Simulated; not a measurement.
# AgS: from a guess to a relaxed structure

The task: take a trial cell of AgS to zero force and stress.

Computed with an electronic-structure code (DFT PBE, scalar-relativistic, plane waves, PAW, unless a step's input says otherwise).

2 further runs of the same task are left out: 2 that didn't finish.

### 1 The system as given

The structure is orthorhombic, space group Cmcm (No. 63). Conventional cell: a = 4.562 Å, b = 10.874 Å, c = 4.142 Å, α = 90.00°, β = 90.00°, γ = 90.00°. Around Ag (site symmetry m2m) lie 2 Ag at 2.77 Å and 7 S at 3.07 to 3.29 Å. S (site symmetry m2m) is surrounded by 7 Ag at 3.07 to 3.29 Å.

Structure file:

```xyz
4
Lattice="2.2810 -5.4371 0.0000 2.2810 5.4371 0.0000 0.0000 0.0000 4.1421" Properties=species:S:1:pos:R:3 pbc="T T T"
Ag    2.2810    0.9172    1.0355
Ag    2.2810   -0.9172    3.1066
S     2.2810    3.9874    1.0355
S     2.2810   -3.9874    3.1066
```

A structure generator made this guess: species swapped into a database cell of CaSn (Cmcm, No. 63), with S on the Ca sites and Ag on the Sn sites. Lengths come from tabulated atomic sizes and are only a guess.

### 2 A first look at the guess

input.yaml reads:

```yaml
crystal:
  lattice:
    - [2.28096928, -5.43712274, 0.0]
    - [2.28096928, 5.43712274, 0.0]
    - [0.0, 0.0, 4.14207372]
  atoms:
    - { symbol: Ag, position: [0.41565359, 0.58434641, 0.25] }
    - { symbol: Ag, position: [0.58434641, 0.41565359, 0.75] }
    - { symbol: S, position: [0.13331389, 0.86668611, 0.25] }
    - { symbol: S, position: [0.86668611, 0.13331389, 0.75] }
basis:
  ecutwfc: 420
kpoints:
  mp_grid: { grid: [4, 4, 4] }
hamiltonian:
  xc: pbe
scf:
  occupations: { method: gaussian, width: 0.1 }
  lower_state_search: "off"
output:
  forces: true
  stress: true
  eigenvalues: true
```

Launch:

```bash
$ dft run input.yaml --threads 1 --pin off --max-ram 2048MiB --backend cpu --events-out ev --progress --plain --runs-dir out
```

Standard output (excerpt; [...] marks lines left out):

```text
Warning: RAYON_NUM_THREADS=1 ignored (pool sized by the plan → 1); use --threads N
[...]
Pseudopotentials: kind: paw
Pseudopotential: Ag, paw, valence charge 19, recommended cutoff 420 eV (normal), Ag.paw
Pseudopotential: S, paw, valence charge 6, recommended cutoff 420 eV (normal), S.paw
Functional definition: PBE
[...]
Crystal: 4 atoms, lattice volume = 102.739 Å³
Basis set: ecut = 420 eV, 1973 PW (Γ), exchange–correlation on 80×80×60 points (8 copies of the dense FFT grid, shifted against one another)
Bands: 30, of which v1, the nominal top of the filled ones, is band 25 counted from 1 (24 counted from 0)
Symmetry: 8 space group operations
Space group: Cmcm (ITA 63), of the structure as read, at distance tolerance 4.7e-5 Å
[...]
SCF converged after 8 iterations
Free energy (F): -16982.272415 eV
[...]
E sigma→0 (E₀):  -16982.253028 eV
Entropy (-TS):   -0.038774 eV (-9.693 meV/atom)
Fermi energy:    5.772448 eV
[...]
--- Forces (eV/Å), atoms counted from 1 ---
  atom   1  Ag     0.00000000     0.90941393     0.00000000
  atom   2  Ag     0.00000000    -0.90941393     0.00000000
  atom   3  S      0.00000000     0.13690059     0.00000000
  atom   4  S      0.00000000    -0.13690059     0.00000000
[...]
--- Stress (GPa, compression-positive) ---
      -13.339564       0.000000       0.000000
        0.000000      -9.105463       0.000000
        0.000000       0.000000      -6.946965
  P = ⅓ Tr σ = -9.7973 GPa (-97.973 kbar)
--- Band table (eV; the first three rows and the last of 21) ---
[...]
```

Run time: 3 s. Hardware: 1 thread of Arm Neoverse V2, shared host; peak memory 0.36 GiB.

Read-out: pressure -9.8 GPa, largest force 0.91 eV/Å, gap on this mesh none (metal). A cheap, loose relaxation comes first.

### 3 Rough relaxation on the coarse mesh

Edit input.yaml of step 2 so:

```diff
@@ -23 +23,6 @@
   eigenvalues: true
+relax:
+  adjacent_minimum: "off"
+  f_tol: 0.04
+  max_steps: 70
+  cell: { stress_tol: 0.4 }
```

Launch:

```bash
$ dft run input.yaml --threads 1 --pin off --max-ram 2048MiB --backend cpu --events-out ev --progress --plain --runs-dir out
```

Standard output:

```text
Warning: RAYON_NUM_THREADS=1 ignored (pool sized by the plan → 1); use --threads N
Engine: dft, aarch64-unknown-linux-gnu
[... 4 set-up lines as earlier in the session ...]
  parameter kappa = 0.804
  parameter beta = 0.06672455060314922
  exchange = pbe_x(kappa = kappa, mu = beta*pi^2/3)
  correlation = pbe_c(beta = beta)
Crystal: 4 atoms, lattice volume = 102.739 Å³
Basis set: ecut = 420 eV, 1973 PW (Γ), exchange–correlation on 80×80×60 points (8 copies of the dense FFT grid, shifted against one another)
Bands: 30, of which v1, the nominal top of the filled ones, is band 25 counted from 1 (24 counted from 0)
[... 2 set-up lines as earlier in the session ...]
k-points: 21 of 64
Non-local potential: Ag, projectors of the file, l = 0: 3, l = 1: 2, l = 2: 2, l = 3: 1
Non-local potential: S, projectors of the file, l = 0: 2, l = 1: 2, l = 2: 2
PAW form: soft (Blöchl's): semilocal exchange-correlation on the pseudo side does not see the compensation charge
PAW one-centre angular grid: Ag, 590 points (default); XC on 64 Gauss nodes
PAW one-centre angular grid: S, 110 points (default); XC on 64 Gauss nodes
Initial density: superposition of atomic densities (neutral atoms: chi_scale 0, normalization atom), corrected by the library's trained network
Initial wavefunctions: pseudopotential atomic-orbital guess
Functional: x = pbe(κ = 0.804, μ = 0.2195149727645171), c = pbe(β = 0.06672455060314922)
SCF iter   1: F=—  HF=-16982.274407 eV  |F-HF|=—  |Δ(HF+E_count)|=         —  Δρ=3.27e-3  dr2=1.74e-2  ethr=1.77e-3  ⟨swp⟩=5.4  Hψ=2247  notcnv=0
preconditioner: auto → LDOS  [metal: Δε(μ)=0.053 eV  Ē_g=7.295 eV  σ=0.100 eV  W_gap=0.29  n_scr=26 (ndim 8)  ℏωp=21.4 eV  f_vac=0.031  D(μ)=7.51/eV (n_scr^D=88)  β→1.0]
SCF iter   2: F=—  HF=-16982.273591 eV  |F-HF|=—  |Δ(HF+E_count)|=   8.16e-4  Δρ=2.39e-3  dr2=5.43e-3  ethr=3.48e-5  ⟨swp⟩=2.2  Hψ=1149  notcnv=0
SCF iter   3: F=—  HF=-16982.272962 eV  |F-HF|=—  |Δ(HF+E_count)|=   6.30e-4  Δρ=8.86e-4  dr2=2.01e-3  ethr=1.09e-5  ⟨swp⟩=3.0  Hψ=1245  notcnv=0
SCF iter   4: F=—  HF=-16982.272757 eV  |F-HF|=—  |Δ(HF+E_count)|=   2.05e-4  Δρ=8.11e-4  dr2=8.19e-4  ethr=4.02e-6  ⟨swp⟩=2.7  Hψ=950  notcnv=0
SCF iter   5: F=—  HF=-16982.272570 eV  |F-HF|=—  |Δ(HF+E_count)|=   1.87e-4  Δρ=2.10e-4  dr2=7.26e-5  ethr=1.64e-6  ⟨swp⟩=2.6  Hψ=993  notcnv=0
SCF iter   6: F=—  HF=-16982.272414 eV  |F-HF|=—  |Δ(HF+E_count)|=   1.56e-4  Δρ=3.67e-5  dr2=1.71e-6  ethr=1.45e-7  ⟨swp⟩=2.6  Hψ=934  notcnv=0
SCF iter   7: F=—  HF=-16982.272415 eV  |F-HF|=—  |Δ(HF+E_count)|=   5.00e-7  Δρ=1.13e-5  dr2=1.39e-7  ethr=3.42e-9  ⟨swp⟩=2.0  Hψ=979  notcnv=0
SCF iter   8: F=-16982.272415 eV  HF=-16982.272415 eV  |F-HF|=3.37e-9  |Δ(HF+E_count)|=   6.01e-8  Δρ=2.42e-6  dr2=5.39e-9  ethr=2.00e-10  ⟨swp⟩=4.3  Hψ=2247  notcnv=0
SCF 1 converged in 8 iterations: F = -16982.272415 eV  dr2 = 5.39e-9
relax step   1: F+E_penalty+E_count = -16982.27241474 eV  Δ(F+E_penalty+E_count) = +0.000e0 eV  max|allowed force component| = 9.094e-1 eV/Å  Δτ_max = 0.0000 Å  P = -9.797 GPa  Ω = 102.739 Å³  (8 SCF iters, dr2 threshold 1.00e-7 eV, accepted)
Crystal: 4 atoms, lattice volume = 92.306 Å³
Basis set: ecut = 420 eV, 1831 PW (Γ), exchange–correlation on 80×80×60 points (8 copies of the dense FFT grid, shifted against one another)
Initial density: handed on by an earlier stage of this run
Initial wavefunctions: those handed on with the density
iter 1 solved again at ethr=6.75e-5 eV; its pass at ethr=3.10e-3 eV (dr2=3.38e-2 eV) is discarded
SCF iter   1: F=—  HF=-16983.141085 eV  |F-HF|=—  |Δ(HF+E_count)|=         —  Δρ=5.99e-3  dr2=3.63e-2  ethr=6.75e-5  ⟨swp⟩=1.0  Hψ=3005  notcnv=0
preconditioner: auto → LDOS  [metal: Δε(μ)=0.040 eV  Ē_g=7.678 eV  σ=0.100 eV  W_gap=0.22  n_scr=26 (ndim 8)  ℏωp=22.5 eV  f_vac=0.015  D(μ)=6.48/eV (n_scr^D=74)  β→1.0]
SCF iter   2: F=—  HF=-16983.137733 eV  |F-HF|=—  |Δ(HF+E_count)|=   3.35e-3  Δρ=2.91e-3  dr2=1.24e-2  ethr=6.75e-5  ⟨swp⟩=2.0  Hψ=945  notcnv=0
SCF iter   3: F=—  HF=-16983.135996 eV  |F-HF|=—  |Δ(HF+E_count)|=   1.74e-3  Δρ=1.85e-3  dr2=6.54e-3  ethr=2.48e-5  ⟨swp⟩=2.0  Hψ=953  notcnv=0
SCF iter   4: F=—  HF=-16983.134837 eV  |F-HF|=—  |Δ(HF+E_count)|=   1.16e-3  Δρ=1.13e-3  dr2=1.50e-3  ethr=1.31e-5  ⟨swp⟩=2.5  Hψ=952  notcnv=0
SCF iter   5: F=—  HF=-16983.134528 eV  |F-HF|=—  |Δ(HF+E_count)|=   3.09e-4  Δρ=2.29e-4  dr2=8.13e-5  ethr=3.01e-6  ⟨swp⟩=2.1  Hψ=885  notcnv=0
SCF iter   6: F=—  HF=-16983.134452 eV  |F-HF|=—  |Δ(HF+E_count)|=   7.56e-5  Δρ=7.76e-5  dr2=4.29e-6  ethr=1.63e-7  ⟨swp⟩=2.5  Hψ=1021  notcnv=0
SCF iter   7: F=-16983.134454 eV  HF=-16983.134454 eV  |F-HF|=2.12e-7  |Δ(HF+E_count)|=   1.82e-6  Δρ=1.74e-5  dr2=1.66e-7  ethr=8.00e-10  ⟨swp⟩=3.9  Hψ=3044  notcnv=0
the search or the solves at the SCF's close seem to have found levels that the self-consistency loop had missed (the run counts 2). By its estimate they hold under 1e-12 electrons; where the run keeps them, the occupations were computed again with them
SCF 2 converged in 7 iterations: F = -16983.134454 eV  dr2 = 1.66e-7
relax step   2: F+E_penalty+E_count = -16983.13445444 eV  Δ(F+E_penalty+E_count) = -8.620e-1 eV  max|allowed force component| = 9.226e-1 eV/Å  Δτ_max = 0.0933 Å  P = -9.579 GPa  Ω = 92.306 Å³  energy of the carried Pulay correction = +1.782e-3 eV  (7 SCF iters, dr2 threshold 4.00e-7 eV, accepted)
Crystal: 4 atoms, lattice volume = 82.587 Å³
Basis set: ecut = 420 eV, 1615 PW (Γ), exchange–correlation on 80×80×60 points (8 copies of the dense FFT grid, shifted against one another)
iter 1 solved again at ethr=1.67e-4 eV; its pass at ethr=3.10e-3 eV (dr2=8.33e-2 eV) is discarded
SCF iter   1: F=—  HF=-16983.922196 eV  |F-HF|=—  |Δ(HF+E_count)|=         —  Δρ=8.94e-3  dr2=8.77e-2  ethr=1.67e-4  ⟨swp⟩=1.0  Hψ=3026  notcnv=0
preconditioner: auto → Kerker (q_TF=auto, 2.509 Å⁻¹)  [metal: Δε(μ)=0.016 eV  Ē_g=8.198 eV  σ=0.100 eV  W_gap=0.09  n_scr=26 (ndim 8)  ℏωp=23.8 eV  f_vac=0.002  D(μ)=4.75/eV (n_scr^D=42)]
SCF iter   2: F=—  HF=-16983.906436 eV  |F-HF|=—  |Δ(HF+E_count)|=   1.58e-2  Δρ=3.07e-3  dr2=9.00e-3  ethr=1.67e-4  ⟨swp⟩=2.7  Hψ=932  notcnv=0
SCF iter   3: F=—  HF=-16983.905049 eV  |F-HF|=—  |Δ(HF+E_count)|=   1.39e-3  Δρ=1.42e-3  dr2=2.14e-3  ethr=1.80e-5  ⟨swp⟩=1.4  Hψ=724  notcnv=0
SCF iter   4: F=—  HF=-16983.904880 eV  |F-HF|=—  |Δ(HF+E_count)|=   1.69e-4  Δρ=3.33e-4  dr2=9.94e-5  ethr=4.28e-6  ⟨swp⟩=2.1  Hψ=904  notcnv=0
SCF iter   5: F=—  HF=-16983.904834 eV  |F-HF|=—  |Δ(HF+E_count)|=   4.61e-5  Δρ=8.24e-5  dr2=1.05e-5  ethr=1.99e-7  ⟨swp⟩=2.0  Hψ=938  notcnv=0
SCF iter   6: F=—  HF=-16983.904833 eV  |F-HF|=—  |Δ(HF+E_count)|=   8.35e-7  Δρ=2.40e-5  dr2=1.40e-6  ethr=2.10e-8  ⟨swp⟩=2.5  Hψ=954  notcnv=0
SCF iter   7: F=-16983.904833 eV  HF=-16983.904833 eV  |F-HF|=4.63e-8  |Δ(HF+E_count)|=   1.01e-7  Δρ=1.02e-5  dr2=1.18e-7  ethr=8.00e-10  ⟨swp⟩=5.0  Hψ=2553  notcnv=0
SCF 3 converged in 7 iterations: F = -16983.904833 eV  dr2 = 1.18e-7
relax step   3: F+E_penalty+E_count = -16983.90483275 eV  Δ(F+E_penalty+E_count) = -7.704e-1 eV  max|allowed force component| = 6.550e-1 eV/Å  Δτ_max = 0.1159 Å  P = -7.353 GPa  Ω = 82.587 Å³  energy of the carried Pulay correction = +3.623e-3 eV  (7 SCF iters, dr2 threshold 4.00e-7 eV, accepted)
[... 12 lines left out ...]
relax step   4: F+E_penalty+E_count = -16984.29828072 eV  Δ(F+E_penalty+E_count) = -3.934e-1 eV  max|allowed force component| = 1.864e-1 eV/Å  Δτ_max = 0.0889 Å  P = -2.261 GPa  Ω = 75.087 Å³  energy of the carried Pulay correction = +5.181e-3 eV  (7 SCF iters, dr2 threshold 4.00e-7 eV, accepted)
[... 11 lines left out ...]
relax step   5: F+E_penalty+E_count = -16984.41199872 eV  Δ(F+E_penalty+E_count) = -1.137e-1 eV  max|allowed force component| = 6.644e-2 eV/Å  Δτ_max = 0.0570 Å  P = +0.205 GPa  Ω = 72.854 Å³  energy of the carried Pulay correction = +5.671e-3 eV  (6 SCF iters, dr2 threshold 4.00e-7 eV, accepted)
[... 11 lines left out ...]
relax step   6: F+E_penalty+E_count = -16984.43918987 eV  Δ(F+E_penalty+E_count) = -2.719e-2 eV  max|allowed force component| = 2.840e-2 eV/Å  Δτ_max = 0.0202 Å  P = +0.065 GPa  Ω = 73.381 Å³  energy of the carried Pulay correction = +5.555e-3 eV  (6 SCF iters, dr2 threshold 4.00e-7 eV, accepted)
[... 11 lines left out ...]
relax step   7: F+E_penalty+E_count = -16984.44083156 eV  Δ(F+E_penalty+E_count) = -1.642e-3 eV  max|allowed force component| = 1.920e-2 eV/Å  Δτ_max = 0.0145 Å  P = +0.082 GPa  Ω = 73.604 Å³  energy of the carried Pulay correction = +5.505e-3 eV  (6 SCF iters, dr2 threshold 4.00e-7 eV, accepted)
Basis set: ecut = 420 eV, 1435 PW (Γ), exchange–correlation on 80×80×54 points (8 copies of the dense FFT grid, shifted against one another)
Initial wavefunctions: pseudopotential atomic-orbital guess (no wavefunctions were taken with the density)
iter 1 solved again at ethr=8.47e-8 eV; its pass at ethr=3.10e-3 eV (dr2=4.24e-5 eV) is discarded
SCF iter   1: F=—  HF=-16984.436676 eV  |F-HF|=—  |Δ(HF+E_count)|=         —  Δρ=4.79e-4  dr2=2.25e-5  ethr=8.47e-8  ⟨swp⟩=3.0  Hψ=3965  notcnv=0
preconditioner: auto → Kerker (q_TF=auto, 2.558 Å⁻¹)  [metal: Δε(μ)=0.053 eV  Ē_g=8.982 eV  σ=0.100 eV  W_gap=0.29  n_scr=26 (ndim 8)  ℏωp=25.2 eV  f_vac=0.000  D(μ)=4.39/eV (n_scr^D=38)]
SCF iter   2: F=—  HF=-16984.436721 eV  |F-HF|=—  |Δ(HF+E_count)|=   4.46e-5  Δρ=2.42e-4  dr2=6.38e-6  ethr=4.50e-8  ⟨swp⟩=2.0  Hψ=1046  notcnv=0
SCF iter   3: F=—  HF=-16984.436709 eV  |F-HF|=—  |Δ(HF+E_count)|=   1.17e-5  Δρ=5.32e-5  dr2=5.08e-7  ethr=1.28e-8  ⟨swp⟩=2.3  Hψ=1171  notcnv=0
SCF iter   4: F=—  HF=-16984.436724 eV  |F-HF|=—  |Δ(HF+E_count)|=   1.51e-5  Δρ=4.08e-6  dr2=6.93e-9  ethr=1.02e-9  ⟨swp⟩=2.0  Hψ=884  notcnv=0
iter 5 did not close the SCF: its close was put off for the readings that it lacked (scf_convergence_deferred on its scf_iter line)
SCF iter   5: F=-16984.436724 eV  HF=-16984.436724 eV  |F-HF|=2.66e-10  |Δ(HF+E_count)|=   5.65e-9  Δρ=8.13e-7  dr2=6.54e-10  ethr=1.39e-11  ⟨swp⟩=2.1  Hψ=1151  notcnv=0
SCF iter   6: F=-16984.436724 eV  HF=-16984.436724 eV  |F-HF|=2.55e-11  |Δ(HF+E_count)|=  3.35e-10  Δρ=2.55e-7  dr2=7.26e-11  ethr=1.31e-12  ⟨swp⟩=2.0  Hψ=2003  notcnv=0
SCF 8 converged in 6 iterations: F = -16984.436724 eV  dr2 = 7.26e-11
relax step   8: F+E_penalty+E_count = -16984.43672386 eV  Δ(F+E_penalty+E_count) = +4.108e-3 eV  max|allowed force component| = 1.877e-2 eV/Å  Δτ_max = 0.0000 Å  P = +0.065 GPa  Ω = 73.604 Å³  stress off target by 1.09e-1 GPa  SCF on the basis re-selected at this cell (its energy is not comparable with the rows above)  (6 SCF iters)
basis re-selected at this cell: Δ(F+E_penalty+E_count) = +4.108e-3 eV, ΔP = -0.017 GPa vs the last step (what re-selecting the basis moved, of the pressure what is left beyond the Pulay correction that the steps carried, after the strain that the cell walked since its last selection, with what the two solves' SCF thresholds leave and, on support functions, any second-order correction that the steps lacked; it is no measure of the basis error at this ecutwfc). The dense FFT grid was sized anew with the basis: this SCF ran on 40×40×27 points, the steps before it on 40×40×30, so part of this shift can come from that change (see relax.cell in the input reference). This SCF's stress stands 1.09e-1 GPa from its target on what of the cell is left free (relax.cell.stress_tol is 4.00e-1 GPa) and its largest allowed force component is 1.88e-2 eV/Å (relax.f_tol is 4.00e-2 eV/Å): within both
SCF converged after 6 iterations
Free energy (F): -16984.436724 eV
Harris-Foulkes:  -16984.436724 eV  (|F-HF|=2.55e-11)
Internal energy: -16984.414762 eV  (E = F + TS)
E sigma→0 (E₀):  -16984.425743 eV
Entropy (-TS):   -0.021962 eV (-5.490 meV/atom)
Fermi energy:    10.964115 eV
--- Per-component energies (eV) ---
  E_band       = -630.085774
  E_kinetic    = 1262.504008
  E_local      = -5906.534580  (includes V_loc(G=0)·N_el)
  E_nonlocal   = 220.044458
  E_hartree    = 2633.866094
  E_xc         = -560.854206
  E_vxc        = -640.623844  (∫ρ·V_xc dr)
  E_paw        = -9005.026404  (= ΣΔE_a)
  E_vpaw       = -833.209024  (= ΣTr[D̂ρ^β])
  E_aug_tail   = 0.000623  (compensation charges beyond the density's cutoff)
  E_ewald      = -5628.414756
  E_smearing   = -0.021962  (= −TS)
  E_closure    = 0.000000  (closes the sum)
  Σ components = -16984.436724   (vs F -16984.436724, Δ=0.00e0)
--- Forces (eV/Å), atoms counted from 1 ---
  atom   1  Ag     0.00000000     0.01877209     0.00000000
  atom   2  Ag     0.00000000    -0.01877209     0.00000000
  atom   3  S      0.00000000    -0.00316548     0.00000000
  atom   4  S      0.00000000     0.00316548     0.00000000
  max |Σ_I F_I| component: 4.34e-19 eV/Å
--- Stress (GPa, compression-positive) ---
        0.078447       0.000000       0.000000
        0.000000       0.108825       0.000000
        0.000000       0.000000       0.007433
  P = ⅓ Tr σ = 0.0649 GPa (0.649 kbar)
--- Band table (eV; the first three rows and the last of 21) ---
  k-point 0: bands = ["-80.4698", "-80.4684", "-43.9819", "-43.9730", "-43.9462", "-43.9448", "-43.9431", "-43.9251", "-2.5496", "-1.2562", "5.9500", "6.5950", "6.6642", "6.7644", "7.0244", "7.0840", "7.0975", "7.2341", "7.5595", "7.7931", "7.8658", "8.3811", "9.7676", "9.8001", "9.8517", "10.2624", "12.6369", "13.8519", "18.6154", "19.4063"]
  k-point 1: bands = ["-80.4696", "-80.4686", "-43.9821", "-43.9760", "-43.9459", "-43.9449", "-43.9399", "-43.9273", "-2.1813", "-1.1795", "5.8938", "5.9525", "6.2548", "6.3497", "6.5407", "6.6100", "7.2614", "7.2636", "7.4218", "7.4488", "8.1764", "8.3444", "8.9075", "10.3974", "10.8077", "10.9261", "14.5816", "15.5142", "18.0883", "19.2024"]
  k-point 2: bands = ["-80.4691", "-80.4691", "-43.9806", "-43.9806", "-43.9453", "-43.9453", "-43.9332", "-43.9332", "-1.4397", "-1.4397", "5.3515", "5.3515", "5.9050", "5.9050", "6.3486", "6.3486", "7.3546", "7.3546", "7.4914", "7.4914", "8.0540", "8.0540", "9.8068", "9.8068", "12.0079", "12.0079", "16.4486", "16.4486", "17.3755", "17.3755"]
  k-point 20: bands = ["-80.4691", "-80.4691", "-43.9811", "-43.9811", "-43.9453", "-43.9453", "-43.9327", "-43.9327", "-1.3559", "-1.3559", "4.7841", "4.7841", "5.9995", "5.9995", "6.0641", "6.0641", "7.3504", "7.3504", "7.3746", "7.3746", "8.3057", "8.3057", "11.5144", "11.5144", "11.8700", "11.8700", "14.8509", "14.8509", "17.9123", "17.9123"]
--- Relaxed structure (7 steps of the walk, 7 accepted, 1 SCFs on fresh bases) ---
  F+E_penalty+E_count = -16984.43672386 eV   max|allowed force component| = 1.877e-2 eV/Å   (the final SCF, on the basis selected at the relaxed cell)
  cell:  # Å, volume = 73.6037 Å³
    - [1.8026423099728013, -5.359484231809921, 0.0]
    - [1.8026423099728013, 5.359484231809921, 0.0]
    - [0.0, 0.0, 3.8092272518623087]
  atoms:
    - { symbol: Ag, position: [0.38147646802793295, 0.618523531972067, 0.24999999999999997] }
    - { symbol: Ag, position: [0.618523531972067, 0.38147646802793295, 0.7499999999999999] }
    - { symbol: S, position: [0.13517225614564338, 0.8648277438543566, 0.24999999999999997] }
    - { symbol: S, position: [0.8648277438543566, 0.13517225614564338, 0.7499999999999999] }
```

Wall time 24 s (1 thread of Arm Neoverse V2, shared host); peak memory 0.38 GiB.

Step by step:

| step | energy from step 1 (eV/cell) | largest force component (eV/Å) | pressure (GPa) | volume (Å³) |
| --- | --- | --- | --- | --- |
| 1 | 0.0000 | 0.9094 | -9.80 | 102.74 |
| 2 | -0.8620 | 0.9226 | -9.58 | 92.31 |
| 3 | -1.6324 | 0.6550 | -7.35 | 82.59 |
| 4 | -2.0259 | 0.1864 | -2.26 | 75.09 |
| 5 | -2.1396 | 0.0664 | 0.21 | 72.85 |
| 6 | -2.1668 | 0.0284 | 0.07 | 73.38 |
| 7 | -2.1684 | 0.0192 | 0.08 | 73.60 |
| 8 | -2.1643 | 0.0188 | 0.06 | 73.60 |

Step 1 is the start. Step 8 repeats the geometry before it on a plane-wave basis chosen anew for that cell, so its energy need not be comparable with the rows above.

Lengths and angles in the start's conventional setting:

|  | before | after | change |
| --- | --- | --- | --- |
| a (Å) | 4.562 | 3.605 | -21.0 % |
| b (Å) | 10.874 | 10.719 | -1.4 % |
| c (Å) | 4.142 | 3.809 | -8.0 % |
| volume (Å³/atom) | 25.68 | 18.40 | -28.4 % |
| shortest distance (Å) | 2.767 | 2.628 | -5.0 % |
| space group (0.01 Å) | Cmcm | Cmcm | same |

The run keeps the 8 symmetry operations of the start, so it could not have lowered the symmetry.

(Continued in part 2 of 4.)
